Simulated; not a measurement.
BIr:

```
CELL_PARAMETERS angstrom
3.04211 0.00000 0.00000
-1.52105 2.63454 0.00000
0.00000 0.00000 2.70297
ATOMIC_POSITIONS crystal
Ir 0.66667 0.33333 0.00000
B 0.00000 0.00000 0.50000
```

The cell comes from a database or a generator and needn't be the stable form of this composition.

- Program: an electronic-structure code
- Task: single point
- Functional: PBEsol
- Potentials or basis: built-in PAW
- Cutoff: 420 eV (not typed: the program's choice for these potentials)
- k mesh: 10 × 10 × 10
- Occupations: fermi-dirac, width 0.05 eV
- Spin: no spin polarisation

On this cell: pressure -5.5 GPa; largest force under 0.003 eV/Å; band gap on the k mesh none (metal or under the smearing width).

The same run follows on a disturbed copy (atoms moved at random, drawn with an rms of 0.05 Å):

```
CELL_PARAMETERS angstrom
3.04211 0.00000 0.00000
-1.52105 2.63454 0.00000
0.00000 0.00000 2.70297
ATOMIC_POSITIONS crystal
Ir 0.68505 0.34408 0.01266
B 0.99038 0.99667 0.50409
```

Question: What changes?

Answer: The energy (extrapolated to zero smearing) moves by +14.5 meV/atom; pressure -4.7 GPa; largest force 0.758 eV/Å; band gap on the k mesh none (metal or under the smearing width).

Forces on the atoms (eV/Å):
```
Ir  -0.643 -0.375 -0.142
B    0.643  0.375  0.142
```

Stress tensor (GPa, compression positive):
```
-7.16 -3.18  0.32
-3.18 -3.46  0.19
 0.32  0.19 -3.41
```

Caveats: the PAW data sets come from PBE, with cores solved anew for the run's functional, which leaves a small shift of forces and pressure.

Cost: of two timed runs behind this (PBEsol single point; inputs of 2 atoms), the shorter needed 2.4 s of wall time and the longer 11 s, on one thread of Intel Xeon at 2.3 GHz. Launch command: `dft run input.yaml --threads 1 --pin off --max-ram 3584MiB --backend cpu --events-out ev --progress --plain --runs-dir out`. The hosts were shared, and the program was a development build.
